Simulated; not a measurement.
**The series with 5 electrons, Rn⁸¹⁺ to Ds¹⁰⁵⁺**

Aim: how levels and radii change as the nucleus grows at a fixed number of electrons, each ion in its NIST ground configuration.

Program: a radial shooting solver on a logarithmic mesh, Libxc functionals. Level of theory: scalar-relativistic Kohn-Sham, r2SCAN, spin-polarised, spherical densities, finite nucleus; open shells are filled with parallel spins first. These are calculated values, not measurements, unless marked.

## 1. Starting point

```
electrons     : 5
ions          : Rn⁸¹⁺, Ra⁸³⁺, Th⁸⁵⁺, U⁸⁷⁺, Pu⁸⁹⁺, Cm⁹¹⁺, Cf⁹³⁺, Fm⁹⁵⁺, No⁹⁷⁺, Rf⁹⁹⁺, Sg¹⁰¹⁺, Hs¹⁰³⁺, Ds¹⁰⁵⁺
configuration : NIST ground configuration of each
```

In the logs a row gives level, spin channel, occupation and eigenvalue; Etot, Ekin, Encl (electron-nucleus), Eh (Hartree) and Exc are energies, all in hartree; err is the last residual, it the number of iterations.

## 2. Rn⁸¹⁺, [He] 2s2 2p1

The run's settings:

```text
Z 86
configuration [He] 2s2 2p1 3s0 3p0 3d0
relativity scalar-relativistic
functional r2scan,r2scan
spin polarised
nucleus finite rms 5.6915 fm
c 137.035999084
```

What it wrote:

```text
1s      1   1.0000       -4008.37659777
2s      1   1.0000        -994.80097417
2p      1   1.0000        -899.59124018
3s      1   0.0000        -418.62332206
3p      1   0.0000        -390.74220757
3d      1   0.0000        -374.52272525
1s      2   1.0000       -4007.03056614
2s      2   1.0000        -992.42198909
2p      2   0.0000        -896.85740899
3s      2   0.0000        -416.69237799
3p      2   0.0000        -388.64944588
3d      2   0.0000        -372.97686041
Etot -11193.363161479569
Ekin 13978.594177707722
Encl -25401.410014011733
Eh 325.39982672719026
Exc -95.94715190274886
err 1.2165978040937746e-06
it 8
```

The top filled level is 2p up, -24479 eV.

Sizes of the orbitals, from the radial functions (bohr):

| level | occupation | energy (eV) | <r> | outermost maximum (interpolated) | 90 % within | nodes |
| --- | --- | --- | --- | --- | --- | --- |
| 2p up | 1 | -24479 | 0.05543 | 0.0435 | 0.0900 | 0 |
| 2p down | 0 | -24405 | 0.05552 | 0.0436 | 0.0901 | 0 |
| 3s up | 0 | -11391.3 | 0.1445 | 0.138 | 0.210 | 2 |
| 3s down | 0 | -11338.8 | 0.1438 | 0.137 | 0.209 | 2 |
| 3p up | 0 | -10632.6 | 0.1425 | 0.136 | 0.211 | 1 |
| 3p down | 0 | -10575.7 | 0.1417 | 0.135 | 0.210 | 1 |
| 3d up | 0 | -10191.3 | 0.1241 | 0.105 | 0.188 | 0 |
| 3d down | 0 | -10149.2 | 0.1235 | 0.105 | 0.187 | 0 |

The radial density on a logarithmic grid:

| r (bohr) | 4πr²ρ (e/bohr) |
| --- | --- |
| 0.000724 | 9.636 |
| 0.000989 | 14.99 |
| 0.00136 | 23.16 |
| 0.00188 | 34.87 |
| 0.00258 | 50.71 |
| 0.00353 | 69.79 |
| 0.00486 | 90.77 |
| 0.00669 | 107.9 |
| 0.00921 | 113.3 |
| 0.0126 | 101.3 |
| 0.0173 | 74.78 |
| 0.0239 | 50.60 |
| 0.0329 | 45.85 |
| 0.0449 | 52.95 |
| 0.0618 | 46.10 |
| 0.0852 | 22.06 |
| 0.117 | 4.677 |
| 0.160 | 0.3641 |

## 3. Ra⁸³⁺, [He] 2s2 2p1

The run's settings:

```text
Z 88
configuration [He] 2s2 2p1 3s0 3p0 3d0
relativity scalar-relativistic
functional r2scan,r2scan
spin polarised
nucleus finite rms 5.7211 fm
c 137.035999084
```

What it wrote:

```text
1s      1   1.0000       -4227.90820008
2s      1   1.0000       -1051.90621081
2p      1   1.0000        -946.15643255
3s      1   0.0000        -442.14921408
3p      1   0.0000        -411.19185475
3d      1   0.0000        -393.49935847
1s      2   1.0000       -4226.52808364
2s      2   1.0000       -1049.45072999
2p      2   0.0000        -943.35442925
3s      2   0.0000        -440.13157824
3p      2   0.0000        -408.98506010
3d      2   0.0000        -391.85930758
Etot -11802.608044620285
Ekin 14939.66063994911
Encl -26979.12493126682
Eh 336.09982051194976
Exc -99.24357381452599
err 1.1889806378547644e-06
it 8
```

The top filled level is 2p up, -25746 eV.

## 4. Th⁸⁵⁺, [He] 2s2 2p1

The run's settings:

```text
Z 90
configuration [He] 2s2 2p1 3s0 3p0 3d0
relativity scalar-relativistic
functional r2scan,r2scan
spin polarised
nucleus finite rms 5.7848 fm
c 137.035999084
```

What it wrote:

```text
1s      1   1.0000       -4455.92638344
2s      1   1.0000       -1111.45356841
2p      1   1.0000        -994.08451162
3s      1   0.0000        -466.59478211
3p      1   0.0000        -432.24722440
3d      1   0.0000        -412.97178188
1s      2   1.0000       -4454.51271672
2s      2   1.0000       -1108.91983976
2p      2   0.0000        -991.21410002
3s      2   0.0000        -464.48669731
3p      2   0.0000        -429.91982035
3d      2   0.0000        -411.23107066
Etot -12435.338898349477
Ekin 15964.805203217564
Encl -28644.599254021457
Eh 347.1071143403159
Exc -102.6519618858984
err 1.1688194394397406e-06
it 8
```

Highest occupied level: 2p up at -27050 eV.

## 5. U⁸⁷⁺, [He] 2s2 2p1

The run's settings:

```text
Z 92
configuration [He] 2s2 2p1 3s0 3p0 3d0
relativity scalar-relativistic
functional r2scan,r2scan
spin polarised
nucleus finite rms 5.8571 fm
c 137.035999084
```

What it wrote:

```text
1s      1   1.0000       -4692.83216526
2s      1   1.0000       -1173.57443217
2p      1   1.0000       -1043.39472449
3s      1   0.0000        -492.00130605
3p      1   0.0000        -453.91725364
3d      1   0.0000        -432.94269854
1s      2   1.0000       -4691.38561833
2s      2   1.0000       -1170.96060549
2p      2   0.0000       -1040.45562333
3s      2   0.0000        -489.79878581
3p      2   0.0000        -451.46218659
3d      2   0.0000        -431.09430223
Etot -13092.661812116137
Ekin 17060.22047492395
Encl -30405.147000207973
Eh 358.44744786465964
Exc -106.18273469677291
err 1.1467459449785564e-06
it 8
```

Highest occupied level: 2p up at -28392 eV.

## 6. Pu⁸⁹⁺, [He] 2s2 2p1

The run's settings:

```text
Z 94
configuration [He] 2s2 2p1 3s0 3p0 3d0
relativity scalar-relativistic
functional r2scan,r2scan
spin polarised
nucleus finite rms 5.8948 fm
c 137.035999084
```

What it wrote:

```text
1s      1   1.0000       -4939.12445021
2s      1   1.0000       -1238.42465560
2p      1   1.0000       -1094.10676686
3s      1   0.0000        -518.41729724
3p      1   0.0000        -476.21120770
3d      1   0.0000        -453.41487663
1s      2   1.0000       -4937.64587603
2s      2   1.0000       -1235.72875473
2p      2   0.0000       -1091.09864577
3s      2   0.0000        -516.11603768
3p      2   0.0000        -473.62079398
3d      2   0.0000        -451.45107612
Etot -13775.933753396308
Ekin 18233.833429605565
Encl -32270.071302342913
Eh 370.15326755125
Exc -109.84914821021053
err 1.1230036002274188e-06
it 8
```

The top filled level is 2p up, -29772 eV.

## 7. Cm⁹¹⁺, [He] 2s2 2p1

The run's settings:

```text
Z 96
configuration [He] 2s2 2p1 3s0 3p0 3d0
relativity scalar-relativistic
functional r2scan,r2scan
spin polarised
nucleus finite rms 5.8153 fm
c 137.035999084
```

What it wrote:

```text
1s      1   1.0000       -5195.51051262
2s      1   1.0000       -1306.20747552
2p      1   1.0000       -1146.24041521
3s      1   0.0000        -545.90525058
3p      1   0.0000        -499.13865596
3d      1   0.0000        -474.39112482
1s      2   1.0000       -5194.00105185
2s      2   1.0000       -1303.42732918
2p      2   0.0000       -1143.16289874
3s      2   0.0000        -543.50042166
3p      2   0.0000        -496.40422501
3d      2   0.0000        -472.30318601
Etot -14487.03525955595
Ekin 19497.217836234464
Encl -34252.85380071289
Eh 382.2710652058875
Exc -113.6703602834127
err 1.1025029597129045e-06
it 8
```

2p up is the highest filled level (-31191 eV).

## 8. Cf⁹³⁺, [He] 2s2 2p1

The run's settings:

```text
Z 98
configuration [He] 2s2 2p1 3s0 3p0 3d0
relativity scalar-relativistic
functional r2scan,r2scan
spin polarised
nucleus finite rms 5.8435 fm
c 137.035999084
```

What it wrote:

```text
1s      1   1.0000       -5461.98882592
2s      1   1.0000       -1377.00064028
2p      1   1.0000       -1199.81900977
3s      1   0.0000        -574.49038728
3p      1   0.0000        -522.70980149
3d      1   0.0000        -495.87455513
1s      2   1.0000       -5460.44951538
2s      2   1.0000       -1374.13420481
2p      2   0.0000       -1196.67155950
3s      2   0.0000        -571.97752519
3p      2   0.0000        -519.82315983
3d      2   0.0000        -493.65391897
Etot -15226.142359465333
Ekin 20851.484367646048
Encl -36354.78104352011
Eh 394.8013619826823
Exc -117.64704557395326
err 1.0814918220225244e-06
it 8
```

Highest occupied level: 2p up at -32649 eV.

## 9. Fm⁹⁵⁺, [He] 2s2 2p1

The run's settings:

```text
Z 100
configuration [He] 2s2 2p1 3s0 3p0 3d0
relativity scalar-relativistic
functional r2scan,r2scan
spin polarised
nucleus finite rms 5.8852 fm
c 137.035999084
```

What it wrote:

```text
1s      1   1.0000       -5739.29657801
2s      1   1.0000       -1451.02790427
2p      1   1.0000       -1254.86402513
3s      1   0.0000        -604.24105767
3p      1   0.0000        -546.93500032
3d      1   0.0000        -517.86816008
1s      2   1.0000       -5737.72874213
2s      2   1.0000       -1448.07296351
2p      2   0.0000       -1251.64601222
3s      2   0.0000        -601.61519937
3p      2   0.0000        -543.88701466
3d      2   0.0000        -515.50525766
Etot -15995.240850062251
Ekin 22309.290420674046
Encl -38590.5251532822
Eh 407.7939127745782
Exc -121.80003022867479
err 1.0602888354307797e-06
it 8
```

Highest occupied level: 2p up at -34147 eV.

## 10. No⁹⁷⁺, [He] 2s2 2p1

The run's settings:

```text
Z 102
configuration [He] 2s2 2p1 3s0 3p0 3d0
relativity scalar-relativistic
functional r2scan,r2scan
spin polarised
nucleus finite rms 5.8989 fm
c 137.035999084
```

What it wrote:

```text
1s      1   1.0000       -6028.20241330
2s      1   1.0000       -1528.53152628
2p      1   1.0000       -1311.39782280
3s      1   0.0000        -635.23087172
3p      1   0.0000        -571.82501999
3d      1   0.0000        -540.37503595
1s      2   1.0000       -6026.60766236
2s      2   1.0000       -1525.48571171
2p      2   0.0000       -1308.10849183
3s      2   0.0000        -632.48657980
3p      2   0.0000        -568.60564747
3d      2   0.0000        -537.85927710
Etot -16796.419744919855
Ekin 23884.655239798554
Encl -40976.22468176992
Eh 421.30143269852283
Exc -126.15173564700908
err 1.0426506305382035e-06
it 8
```

2p up is the highest filled level (-35685 eV).

## 11. Rf⁹⁹⁺, [He] 2s2 2p1

The run's settings:

```text
Z 104
configuration [He] 2s2 2p1 3s0 3p0 3d0
relativity scalar-relativistic
functional r2scan,r2scan
spin polarised
nucleus finite rms 5.9532 fm
c 137.035999084
```

What it wrote:

```text
1s      1   1.0000       -6329.09119053
2s      1   1.0000       -1609.68759819
2p      1   1.0000       -1369.44520262
3s      1   0.0000        -667.51358537
3p      1   0.0000        -597.39120289
3d      1   0.0000        -563.39847961
1s      2   1.0000       -6327.47119738
2s      2   1.0000       -1606.54856670
2p      2   0.0000       -1366.08359176
3s      2   0.0000        -664.64542455
3p      2   0.0000        -593.99030514
3d      2   0.0000        -560.71892582
Etot -17630.849865416127
Ekin 25585.756182513454
Encl -43521.24364692086
Eh 435.35250540685234
Exc -130.71490641557222
err 1.0271623152732377e-06
it 8
```

The top filled level is 2p up, -37265 eV.

## 12. Sg¹⁰¹⁺, [He] 2s2 2p1

The run's settings:

```text
Z 106
configuration [He] 2s2 2p1 3s0 3p0 3d0
relativity scalar-relativistic
functional r2scan,r2scan
spin polarised
nucleus finite rms 5.9666 fm
c 137.035999084
```

What it wrote:

```text
1s      1   1.0000       -6643.11128540
2s      1   1.0000       -1694.83928293
2p      1   1.0000       -1429.02926258
3s      1   0.0000        -701.19197253
3p      1   0.0000        -623.64508392
3d      1   0.0000        -586.94171146
1s      2   1.0000       -6641.46815464
2s      2   1.0000       -1691.60445484
2p      2   0.0000       -1425.59422930
3s      2   0.0000        -698.19371132
3p      2   0.0000        -620.05108259
3d      2   0.0000        -584.08588784
Etot -18501.60562717845
Ekin 27434.606518487857
Encl -46250.71543498507
Eh 450.027517607358
Exc -135.52422828860097
err 1.0147988225578466e-06
it 8
```

The top filled level is 2p up, -38886 eV.

## 13. Hs¹⁰³⁺, [He] 2s2 2p1

Settings, as their differences from step 12:

```diff
@@ -1,2 +1,2 @@
-Z 106
+Z 108
 configuration [He] 2s2 2p1 3s0 3p0 3d0
```

What it wrote:

```text
1s      1   1.0000       -6971.02690428
2s      1   1.0000       -1784.26693826
2p      1   1.0000       -1490.17566086
3s      1   0.0000        -736.34969340
3p      1   0.0000        -650.59881117
3d      1   0.0000        -611.00815957
1s      2   1.0000       -6969.36292049
2s      2   1.0000       -1780.93368453
2p      2   0.0000       -1486.66578092
3s      2   0.0000        -733.21479028
3p      2   0.0000        -646.79953579
3d      2   0.0000        -607.96275337
Etot -19410.849906500145
Ekin 29447.744694140434
Encl -49183.37285527871
Eh 465.3834821196246
Exc -140.60522748149629
err 1.006106033674492e-06
it 8
```

The top filled level is 2p up, -40550 eV.

## 14. Ds¹⁰⁵⁺, [He] 2s2 2p1

The run's settings:

```text
Z 110
configuration [He] 2s2 2p1 3s0 3p0 3d0
relativity scalar-relativistic
functional r2scan,r2scan
spin polarised
nucleus finite rms 6.0522 fm
c 137.035999084
```

What it wrote:

```text
1s      1   1.0000       -7312.91582670
2s      1   1.0000       -1878.11193752
2p      1   1.0000       -1552.91368590
3s      1   0.0000        -773.02883701
3p      1   0.0000        -678.26529018
3d      1   0.0000        -635.60149481
1s      2   1.0000       -7311.23302824
2s      2   1.0000       -1874.67784111
2p      2   0.0000       -1549.32715456
3s      2   0.0000        -769.75117650
3p      2   0.0000        -674.24931219
3d      2   0.0000        -632.35354585
Etot -20359.060717931796
Ekin 31629.11644519742
Encl -52323.64548586586
Eh 481.433231925472
Exc -145.96490918882458
err 1.0003444372125368e-06
it 8
```

2p up is the highest filled level (-42257 eV).

## 15. Summary of results

| ion | E (hartree) | ε(3s down, empty) (eV) | ε(3p up, empty) (eV) | ε(3p down, empty) (eV) | ε(3d up, empty) (eV) | ε(3d down, empty) (eV) | <r>(3d down) (bohr) |
| --- | --- | --- | --- | --- | --- | --- | --- |
| Rn⁸¹⁺ | -11193.3632 | -11338.8 | -10632.6 | -10575.7 | -10191.3 | -10149.2 | 0.1235 |
| Ra⁸³⁺ | -11802.6080 | -11976.6 | -11189.1 | -11129.1 | -10707.7 | -10663.0 | 0.1204 |
| Th⁸⁵⁺ | -12435.3389 | -12639.3 | -11762.0 | -11698.7 | -11237.5 | -11190.2 | 0.1175 |
| U⁸⁷⁺ | -13092.6618 | -13328.1 | -12351.7 | -12284.9 | -11781.0 | -11730.7 | 0.1147 |
| Pu⁸⁹⁺ | -13775.9338 | -14044.2 | -12958.4 | -12887.9 | -12338.0 | -12284.6 | 0.1120 |
| Cm⁹¹⁺ | -14487.0353 | -14789.4 | -13582.3 | -13507.8 | -12908.8 | -12852.0 | 0.1094 |
| Cf⁹³⁺ | -15226.1424 | -15564.3 | -14223.7 | -14145.1 | -13493.4 | -13433.0 | 0.1069 |
| Fm⁹⁵⁺ | -15995.2409 | -16370.8 | -14882.9 | -14799.9 | -14091.9 | -14027.6 | 0.1046 |
| No⁹⁷⁺ | -16796.4197 | -17210.8 | -15560.2 | -15472.5 | -14704.4 | -14635.9 | 0.1023 |
| Rf⁹⁹⁺ | -17630.8499 | -18085.9 | -16255.8 | -16163.3 | -15330.9 | -15257.9 | 0.1001 |
| Sg¹⁰¹⁺ | -18501.6056 | -18998.8 | -16970.2 | -16872.4 | -15971.5 | -15893.8 | 0.09799 |
| Hs¹⁰³⁺ | -19410.8499 | -19951.8 | -17703.7 | -17600.3 | -16626.4 | -16543.5 | 0.09596 |
| Ds¹⁰⁵⁺ | -20359.0607 | -20946 | -18456.5 | -18347.3 | -17295.6 | -17207.2 | 0.09400 |

In words: From Rn⁸¹⁺ to Ds¹⁰⁵⁺ the 3d down level deepens by a factor 1.70 and shrinks by a factor 1.31. The order of these tabulated levels, which need not hold every outer shell, does not change along the series.

Cost: 13 timed runs behind this took 0.1 to 0.11 s of wall time each (median 0.1 s), on one thread (processor not recorded).
